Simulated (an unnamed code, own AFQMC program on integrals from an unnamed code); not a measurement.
**The cobalt atom (sextet): AFQMC on the coupled-cluster ladder, def2-SVP**

Aim: compute the cobalt atom (sextet) with auxiliary-field quantum Monte Carlo on the same integrals as coupled cluster, and set the energies side by side.

The runs use the unnamed code, Gaussian basis, and an in-house AFQMC program on its integrals; all values are calculated; def2-SVP, frozen cores.

To be run: PBE (unrestricted); CCSD(T) on UHF; r2SCAN (unrestricted); PBE0 (unrestricted); B3LYP (unrestricted); wB97M-V (unrestricted); Full CI; B2PLYP (unrestricted); Full CI (octet); CCSDT(Q) on UHF; CCSDTQ on UHF; CCSD(T) on UHF; CCSD(T) on UHF; PBE (unrestricted); r2SCAN (unrestricted); PBE0 (unrestricted); B3LYP (unrestricted); wB97M-V (unrestricted); B2PLYP (unrestricted); Phaseless AFQMC, CISD trial on UHF.

4 further runs of the same task are left out: 4 that didn't finish. Runs told in other sessions of the task aren't counted.

## (1) The atom

A free atom, in its lowest state of this spin that the program finds.

1 atom, charge 0, spin multiplicity 6.

## (2) PBE (unrestricted)

Contents of in.yaml:

```yaml
crystal:
  periodic: [false, false, false]
  atoms:
    - {symbol: Co, position_ang: [0.000000, 0.000000, 0.000000]}
basis:
  gaussian: {orbitals: def2-SVP}
magnetization: {spin_polarized: true, initial_magnetization: 5}
hamiltonian: {xc: {name: PBE}}
output: {orbitals: {seedname: orbitals}}
```

On the command line:

```sh
$ dft run in.yaml --threads 1 --pin off --events-out ev --progress --plain --max-ram 8192MiB --backend cpu
```

Log:

```text
Functional definition: PBE
  name "PBE"
  cite "Perdew, Burke & Ernzerhof, Phys. Rev. Lett. 77, 3865 (1996) doi:10.1103/PhysRevLett.77.3865"
  parent pbe
  parameter kappa = 0.804
  parameter beta = 0.06672455060314922
  exchange = pbe_x(kappa = kappa, mu = beta*pi^2/3)
  correlation = pbe_c(beta = beta)
358 factors; their error is unknown
mean field evaluation 1: about -37607.3078 eV, gradient 1.2e1 eV
mean field evaluation 2: about -37606.8194 eV, gradient 2.2e1 eV
mean field evaluation 4: about -37608.5203 eV, gradient 7.8e0 eV
mean field evaluation 8: about -37609.2428 eV, gradient 7.6e-1 eV
mean field evaluation 16: about -37609.2325 eV, gradient 4.3e-4 eV
mean field evaluation 32: about -37609.1099 eV, gradient 8.6e0 eV
mean field evaluation 64: about -37609.2175 eV, gradient 7.6e-3 eV
mean field evaluation 96: about -37609.2465 eV, gradient 2.2e-2 eV
mean field evaluation 128: about -37608.4806 eV, gradient 9.0e0 eV
mean field evaluation 160: about -37608.4009 eV, gradient 6.3e0 eV
mean field evaluation 192: about -37609.2465 eV, gradient 8.9e-7 eV
mean field -37609.24652472 eV, -1382.1143173205 hartree, gradient 8.0e-6 eV, S^2 8.750196; 12 other end points of the search recorded, 0 dependent functions left out
reference -37609.24656843 eV, -1382.1143189267 hartree; 16, 11 occupied and 15, 20 virtual orbitals, 358 factors
Total energy: -37609.24656843 eV, -1382.1143189267 hartree
```

It took 4.6 s on 1 thread of AMD EPYC 7R13 (Zen 3), shared host; peak memory 1.5 GiB.

From the report: ⟨S²⟩ of the determinant 8.750 (pure sextet: 8.75).

## (3) CCSD(T) on UHF

Changes to in.yaml since step 2:

```diff
@@ -7,3 +7,2 @@
 magnetization: {spin_polarized: true, initial_magnetization: 5}
-hamiltonian: {xc: {name: PBE}}
-output: {orbitals: {seedname: orbitals}}
+correlation: {method: ccsd_t, electrons: outside_noble_gas, hamiltonian_folder: ham}
```

On the command line:

```sh
$ dft run in.yaml --threads 1 --pin off --events-out ev --progress --plain --max-ram 24576MiB --backend cuda --devices 0, --max-vram 18GiB
```

Log, cut to the lines that bear on the results:

```text
Functional definition: HF
  name "HF"
  cite "Fock, Z. Phys. 61, 126 (1930) doi:10.1007/BF01340294"
  parent pbe
[...]
237 factors; integrals over basis functions are off by at most 1.3e-4 eV
[...]
mean field -37581.72444703 eV, -1381.1028996205 hartree, gradient 1.6e-6 eV, S^2 8.751367; 21 other end points of the search recorded, 0 dependent functions left out
determinant -37581.72444703 eV, -1381.1028996205 hartree, with singles and doubles -37585.09522164 eV, -1381.2267733027 hartree
determinant -37581.71262788 eV, -1381.1024652750 hartree, with singles and doubles -37585.09139810 eV, -1381.2266327902 hartree
determinant -37581.70128457 eV, -1381.1020484160 hartree, with singles and doubles -37585.08484586 eV, -1381.2263920000 hartree
determinant -37581.35940581 eV, -1381.0894846033 hartree, with singles and doubles -37584.92711074 eV, -1381.2205953412 hartree
[...]
determinant -37581.70128457 eV, -1381.1020484160 hartree, with singles and doubles -37585.09037065 eV, -1381.2265950322 hartree
determinant -37581.35940581 eV, -1381.0894846033 hartree, with singles and doubles -37584.94770226 eV, -1381.2213520655 hartree
determinant -37580.95116484 eV, -1381.0744820241 hartree, with singles and doubles -37584.63034891 eV, -1381.2096895449 hartree
9 core orbitals not correlated: weight in the atoms' cores, before any rotation towards them, 1.000 or more for the frozen orbitals, at most 0.000 for the correlated occupied ones
reference -37581.72444703 eV, -1381.1028996205 hartree; 7, 2 occupied and 15, 20 virtual orbitals, 237 factors
second order -3.28606830 eV of doubles, -0.00000000 eV of singles
cycle   1  -3.37765406 eV  change   -1.7e-6 eV  update   6.1e-6
[...]
cycle   4  -3.37766428 eV  change   -3.4e-6 eV  update   2.6e-6
perturbative correction -0.08152555 eV, -0.0029960085 hartree
Total energy: -37585.18363685 eV, -1381.2300225017 hartree
```

Run time: 9 s. Hardware: 1 × NVIDIA H100 80GB HBM3 with 1 thread of AMD EPYC 7R13 (Zen 3), shared host; peak host memory 1.5 GiB.

From the report: ⟨S²⟩ of the determinant 8.751 (pure sextet: 8.75); correlation -3.4592 eV; T1 0.007; largest double amplitude 0.06.

This run also writes the integrals to the folder ham.

## (4) r2SCAN (unrestricted)

Changes to in.yaml since step 3:

```diff
@@ -7,2 +7,2 @@
 magnetization: {spin_polarized: true, initial_magnetization: 5}
-correlation: {method: ccsd_t, electrons: outside_noble_gas, hamiltonian_folder: ham}
+hamiltonian: {xc: {name: r2SCAN}}
```

On the command line:

```sh
$ dft run in.yaml --threads 1 --pin off --events-out ev --progress --plain --max-ram 8192MiB --backend cpu
```

Log, cut to the lines that bear on the results:

```text
Functional definition: r2SCAN
  name "r2SCAN"
  cite "Furness, Kaplan, Ning, Perdew & Sun, J. Phys. Chem. Lett. 11, 8208 (2020) doi:10.1021/acs.jpclett.0c02405"
  cite "Furness, Kaplan, Ning, Perdew & Sun, J. Phys. Chem. Lett. 11, 9248 (2020) doi:10.1021/acs.jpclett.0c03077"
  parent r2scan
[...]
358 factors; their error is unknown
[...]
mean field -37616.00593411 eV, -1382.3627210338 hartree, gradient 3.5e-6 eV, S^2 8.750395; 12 other end points of the search recorded, 0 dependent functions left out
reference -37616.00595204 eV, -1382.3627216928 hartree; 16, 11 occupied and 15, 20 virtual orbitals, 358 factors
Total energy: -37616.00595204 eV, -1382.3627216928 hartree
```

It took 16 s on 1 thread of AMD EPYC 7R13 (Zen 3), shared host; peak memory 1.5 GiB.

From the report: ⟨S²⟩ of the determinant 8.750 (pure sextet: 8.75).

## (5) PBE0 (unrestricted)

Changes to in.yaml since step 4:

```diff
@@ -7,2 +7,3 @@
 magnetization: {spin_polarized: true, initial_magnetization: 5}
-hamiltonian: {xc: {name: r2SCAN}}
+hamiltonian: {xc: {name: PBE0}}
+output: {orbitals: {seedname: orbitals}}
```

Launched as before.

Log, cut to the lines that bear on the results:

```text
Functional definition: PBE0
  name "PBE0"
  cite "Adamo & Barone, J. Chem. Phys. 110, 6158 (1999) doi:10.1063/1.478522"
  cite "Perdew, Burke & Ernzerhof, Phys. Rev. Lett. 77, 3865 (1996) doi:10.1103/PhysRevLett.77.3865"
  parent pbe
[...]
237 factors; integrals over basis functions are off by at most 1.3e-4 eV
[...]
mean field -37610.33720168 eV, -1382.1543989595 hartree, gradient 7.7e-6 eV, S^2 8.750393; 7 other end points of the search recorded, 0 dependent functions left out
reference -37610.33723444 eV, -1382.1544001634 hartree; 16, 11 occupied and 15, 20 virtual orbitals, 237 factors
Total energy: -37610.33723444 eV, -1382.1544001634 hartree
```

Wall time 2.6 s (1 thread of AMD EPYC 7R13 (Zen 3), shared host); peak memory 1.5 GiB.

From the report: ⟨S²⟩ of the determinant 8.750 (pure sextet: 8.75).

## (6) B3LYP (unrestricted)

Changes to in.yaml since step 5:

```diff
@@ -7,3 +7,2 @@
 magnetization: {spin_polarized: true, initial_magnetization: 5}
-hamiltonian: {xc: {name: PBE0}}
-output: {orbitals: {seedname: orbitals}}
+hamiltonian: {xc: {name: B3LYP}}
```

The command is unchanged.

Log, cut to the lines that bear on the results:

```text
Functional definition: B3LYP
  name "B3LYP"
  cite "Stephens, Devlin, Chabalowski & Frisch, J. Phys. Chem. 98, 11623 (1994) doi:10.1021/j100096a001"
  cite "Becke, Phys. Rev. A 38, 3098 (1988) doi:10.1103/PhysRevA.38.3098"
  cite "Lee, Yang & Parr, Phys. Rev. B 37, 785 (1988) doi:10.1103/PhysRevB.37.785"
  cite "Vosko, Wilk & Nusair, Can. J. Phys. 58, 1200 (1980) doi:10.1139/p80-159"
[...]
237 factors; integrals over basis functions are off by at most 1.3e-4 eV
[...]
mean field -37617.32866118 eV, -1382.4113303571 hartree, gradient 6.5e-6 eV, S^2 8.750521; 21 other end points of the search recorded, 0 dependent functions left out
reference -37617.32885145 eV, -1382.4113373495 hartree; 16, 11 occupied and 15, 20 virtual orbitals, 237 factors
Total energy: -37617.32885145 eV, -1382.4113373495 hartree
```

It took 9.5 s on 1 thread of AMD EPYC 7R13 (Zen 3), shared host; peak memory 1.5 GiB.

From the report: ⟨S²⟩ of the determinant 8.751 (pure sextet: 8.75).

## (7) wB97M-V (unrestricted)

Changes to in.yaml since step 6:

```diff
@@ -7,2 +7,3 @@
 magnetization: {spin_polarized: true, initial_magnetization: 5}
-hamiltonian: {xc: {name: B3LYP}}
+hamiltonian: {xc: {name: wB97M-V}}
+output: {orbitals: {seedname: orbitals}}
```

Launched as before.

Log, cut to the lines that bear on the results:

```text
Functional definition: wB97M-V
  name "wB97M-V"
  cite "Mardirossian & Head-Gordon, J. Chem. Phys. 144, 214110 (2016) doi:10.1063/1.4952647"
  cite "Becke, J. Chem. Phys. 107, 8554 (1997) doi:10.1063/1.475007"
  cite "Vydrov & Van Voorhis, J. Chem. Phys. 133, 244103 (2010) doi:10.1063/1.3521275"
  # Of w^i u^j: cxij and so on, Table III.
[...]
  gx(w, u) = 1 - cx + cx01*u + cx10*w
  gss(w, u) = css00 + css04*u^4 + css10*w + css20*w^2 + css43*w^4*u^3
  gos(w, u) = cos00 + cos10*w + (cos20 + cos21*u)*w^2 + (cos60 + cos61*u)*w^6
[...]
      + integral(e_c_pw_mod_opposite_spin*gos(b97_w_opposite, b97_u_opposite)) + vv10(b, c)
237 factors; integrals over basis functions are off by at most 1.3e-4 eV
45 factors; integrals over basis functions are off by at most 5.5e-4 eV
[...]
mean field -37614.19057498 eV, -1382.2960078163 hartree, gradient 9.1e-6 eV, S^2 8.750592; 7 other end points of the search recorded, 0 dependent functions left out
reference -37614.19061304 eV, -1382.2960092152 hartree; 16, 11 occupied and 15, 20 virtual orbitals, 237 factors
Total energy: -37614.19061304 eV, -1382.2960092152 hartree
```

Run time: 9 s. Hardware: 1 thread of AMD EPYC 7R13 (Zen 3), shared host; peak memory 1.5 GiB.

From the report: ⟨S²⟩ of the determinant 8.751 (pure sextet: 8.75).

## (8) Full CI

Contents of in.yaml:

```yaml
hamiltonian:
  integrals:
    folder: ../ham
correlation: {method: fci}
```

On the command line:

```sh
$ dft run in.yaml --threads 1 --pin off --events-out ev --progress --plain --max-ram 24576MiB --backend cuda --devices 0, --max-vram 18GiB
```

Log:

```text
Functional definition: HF
  name "HF"
  cite "Fock, Z. Phys. 61, 126 (1930) doi:10.1007/BF01340294"
  parent pbe
  exchange = exact_x
  correlation = 0
reference -37581.72444703 eV, -1381.1028996205 hartree; 7, 2 occupied and 15, 20 virtual orbitals, 237 factors
state -37585.21997503 eV, -1381.2313579051 hartree
Total energy: -37585.21997503 eV, -1381.2313579051 hartree
```

Run time: 35 s. Hardware: 1 × NVIDIA H100 80GB HBM3 with 1 thread of AMD EPYC 7R13 (Zen 3), shared host; peak host memory 1.5 GiB.

From the report: 39,395,664 determinants.

## (9) B2PLYP (unrestricted)

Contents of in.yaml:

```yaml
crystal:
  periodic: [false, false, false]
  atoms:
    - {symbol: Co, position_ang: [0.000000, 0.000000, 0.000000]}
basis:
  gaussian: {orbitals: def2-SVP}
magnetization: {spin_polarized: true, initial_magnetization: 5}
hamiltonian: {xc: {name: B2PLYP}}
correlation: {electrons: outside_noble_gas}
```

On the command line:

```sh
$ dft run in.yaml --threads 1 --pin off --events-out ev --progress --plain --max-ram 8192MiB --backend cpu
```

Log, cut to the lines that bear on the results:

```text
Functional definition: B2PLYP
  name "B2PLYP"
  cite "Grimme, J. Chem. Phys. 124, 034108 (2006) doi:10.1063/1.2148954"
  cite "Becke, Phys. Rev. A 38, 3098 (1988) doi:10.1103/PhysRevA.38.3098"
  cite "Lee, Yang & Parr, Phys. Rev. B 37, 785 (1988) doi:10.1103/PhysRevB.37.785"
[...]
237 factors; integrals over basis functions are off by at most 1.3e-4 eV
[...]
mean field -37607.04491561 eV, -1382.0334096782 hartree, gradient 4.4e-7 eV, S^2 8.750908; 11 other end points of the search recorded, 0 dependent functions left out
9 core orbitals not correlated: weight in the atoms' cores, before any rotation towards them, 1.000 or more for the frozen orbitals, at most 0.000 for the correlated occupied ones
reference -37607.04503396 eV, -1382.0334140273 hartree; 7, 2 occupied and 15, 20 virtual orbitals, 237 factors
second order -3.83826288 eV of doubles, -0.00000000 eV of singles
Total energy: -37608.08136494 eV, -1382.0714984883 hartree
```

Wall time 11 s (1 thread of AMD EPYC 7R13 (Zen 3), shared host); peak memory 1.5 GiB.

From the report: ⟨S²⟩ of the determinant 8.751 (pure sextet: 8.75).

## (10) Full CI (octet)

Contents of in.yaml:

```yaml
crystal:
  periodic: [false, false, false]
  atoms:
    - {symbol: Co, position_ang: [0.000000, 0.000000, 0.000000]}
basis:
  gaussian: {orbitals: def2-SVP}
magnetization: {spin_polarized: false, initial_magnetization: 7}
correlation: {method: fci, electrons: outside_noble_gas}
```

On the command line:

```sh
$ dft run in.yaml --threads 1 --pin off --events-out ev --progress --plain --max-ram 24576MiB --backend cuda --devices 0, --max-vram 18GiB
```

Log, cut to the lines that bear on the results:

```text
Functional definition: HF
  name "HF"
  cite "Fock, Z. Phys. 61, 126 (1930) doi:10.1007/BF01340294"
  parent pbe
[...]
327 factors; integrals over basis functions are off by at most 3.3e-8 eV
[...]
mean field -37576.29055504 eV, -1380.9032077733 hartree, gradient 3.5e-6 eV, S^2 15.750000; 18 other end points of the search recorded, 0 dependent functions left out
[...]
determinant -37576.29055504 eV, -1380.9032077733 hartree, with singles and doubles -37578.44299886 eV, -1380.9823086244 hartree
determinant -37576.16346572 eV, -1380.8985373269 hartree, with singles and doubles -37578.35045258 eV, -1380.9789076117 hartree
determinant -37576.29055504 eV, -1380.9032077733 hartree, with singles and doubles -37578.45658779 eV, -1380.9828080086 hartree
determinant -37576.16346572 eV, -1380.8985373269 hartree, with singles and doubles -37578.36841200 eV, -1380.9795676080 hartree
9 core orbitals not correlated: weight in the atoms' cores, before any rotation towards them, 1.000 or more for the frozen orbitals, at most 0.000 for the correlated occupied ones
reference -37576.29055504 eV, -1380.9032077733 hartree; 8, 1 occupied and 14, 21 virtual orbitals, 327 factors
state -37578.63269175 eV, -1380.9892797098 hartree
Total energy: -37578.63269175 eV, -1380.9892797098 hartree
```

Wall time 25 s (1 × NVIDIA H100 80GB HBM3 with 1 thread of AMD EPYC 7R13 (Zen 3), shared host); peak host memory 1.5 GiB.

From the report: 879,636 determinants, symmetry B3g.

## (11) CCSDT(Q) on UHF

Contents of in.yaml:

```yaml
crystal:
  periodic: [false, false, false]
  atoms:
    - {symbol: Co, position_ang: [0.000000, 0.000000, 0.000000]}
basis:
  gaussian: {orbitals: def2-SVP}
magnetization: {spin_polarized: true, initial_magnetization: 5}
correlation: {method: ccsdt_q, electrons: outside_noble_gas}
```

Launched as before.

Log, cut to the lines that bear on the results:

```text
Functional definition: HF
  name "HF"
  cite "Fock, Z. Phys. 61, 126 (1930) doi:10.1007/BF01340294"
  parent pbe
[...]
327 factors; integrals over basis functions are off by at most 3.3e-8 eV
[...]
mean field -37581.72449387 eV, -1381.1029013421 hartree, gradient 1.6e-6 eV, S^2 8.751367; 27 other end points of the search recorded, 0 dependent functions left out
determinant -37581.72449387 eV, -1381.1029013421 hartree, with singles and doubles -37585.09527820 eV, -1381.2267753813 hartree
determinant -37581.71267474 eV, -1381.1024669969 hartree, with singles and doubles -37585.09145461 eV, -1381.2266348668 hartree
determinant -37581.70133139 eV, -1381.1020501366 hartree, with singles and doubles -37585.08490235 eV, -1381.2263940758 hartree
determinant -37581.35945265 eV, -1381.0894863245 hartree, with singles and doubles -37584.92716632 eV, -1381.2205973835 hartree
[...]
determinant -37581.70133139 eV, -1381.1020501366 hartree, with singles and doubles -37585.09042708 eV, -1381.2265971058 hartree
determinant -37581.35945265 eV, -1381.0894863245 hartree, with singles and doubles -37584.94775907 eV, -1381.2213541532 hartree
determinant -37580.95121191 eV, -1381.0744837541 hartree, with singles and doubles -37584.63040368 eV, -1381.2096915577 hartree
9 core orbitals not correlated: weight in the atoms' cores, before any rotation towards them, 1.000 or more for the frozen orbitals, at most 0.000 for the correlated occupied ones
reference -37581.72449387 eV, -1381.1029013421 hartree; 7, 2 occupied and 15, 20 virtual orbitals, 327 factors
second order -3.28607847 eV of doubles, -0.00000000 eV of singles
cycle   1  -3.30070953 eV  change   -1.5e-2 eV  update   3.8e-2
[...]
cycle  12  -3.49818851 eV  change   -6.3e-7 eV  update   3.2e-7
perturbative correction 0.00549117 eV, 0.0002017966 hartree
Total energy: -37585.21719122 eV, -1381.2312556022 hartree
```

Run time: 9 s. Hardware: 1 × NVIDIA H100 80GB HBM3 with 1 thread of AMD EPYC 7R13 (Zen 3), shared host; peak host memory 1.5 GiB.

From the report: ⟨S²⟩ of the determinant 8.751 (pure sextet: 8.75); correlation -3.4927 eV; T1 0.012; largest double amplitude 0.18.

## (12) CCSDTQ on UHF

Changes to in.yaml since step 11:

```diff
@@ -7,2 +7,2 @@
 magnetization: {spin_polarized: true, initial_magnetization: 5}
-correlation: {method: ccsdt_q, electrons: outside_noble_gas}
+correlation: {method: ccsdtq, electrons: outside_noble_gas}
```

Same command.

Log, cut to the lines that bear on the results:

```text
Functional definition: HF
  name "HF"
  cite "Fock, Z. Phys. 61, 126 (1930) doi:10.1007/BF01340294"
  parent pbe
[...]
327 factors; integrals over basis functions are off by at most 3.3e-8 eV
[...]
mean field -37581.72449387 eV, -1381.1029013421 hartree, gradient 1.6e-6 eV, S^2 8.751367; 27 other end points of the search recorded, 0 dependent functions left out
determinant -37581.72449387 eV, -1381.1029013421 hartree, with singles and doubles -37585.09527820 eV, -1381.2267753813 hartree
determinant -37581.71267474 eV, -1381.1024669969 hartree, with singles and doubles -37585.09145461 eV, -1381.2266348668 hartree
determinant -37581.70133139 eV, -1381.1020501366 hartree, with singles and doubles -37585.08490235 eV, -1381.2263940758 hartree
determinant -37581.35945265 eV, -1381.0894863245 hartree, with singles and doubles -37584.92716632 eV, -1381.2205973835 hartree
[...]
determinant -37581.71267474 eV, -1381.1024669969 hartree, with singles and doubles -37585.09840193 eV, -1381.2268901764 hartree
determinant -37581.70133139 eV, -1381.1020501366 hartree, with singles and doubles -37585.09042708 eV, -1381.2265971058 hartree
determinant -37581.35945265 eV, -1381.0894863245 hartree, with singles and doubles -37584.94775907 eV, -1381.2213541532 hartree
determinant -37580.95121191 eV, -1381.0744837541 hartree, with singles and doubles -37584.63040368 eV, -1381.2096915577 hartree
9 core orbitals not correlated: weight in the atoms' cores, before any rotation towards them, 1.000 or more for the frozen orbitals, at most 0.000 for the correlated occupied ones
reference -37581.72449387 eV, -1381.1029013421 hartree; 7, 2 occupied and 15, 20 virtual orbitals, 327 factors
second order -3.28607847 eV of doubles, -0.00000000 eV of singles
cycle   1  -3.30070953 eV  change   -1.5e-2 eV  update   3.8e-2
[...]
cycle  82  -3.49669965 eV  change   -1.9e-7 eV  update   4.5e-7
Total energy: -37585.22119353 eV, -1381.2314026841 hartree
```

It took 26 s on 1 × NVIDIA H100 80GB HBM3 with 1 thread of AMD EPYC 7R13 (Zen 3), shared host; peak host memory 1.5 GiB.

From the report: ⟨S²⟩ of the determinant 8.751 (pure sextet: 8.75); correlation -3.4967 eV; T1 0.012; largest double amplitude 0.19.

[end of part 1 of 2]
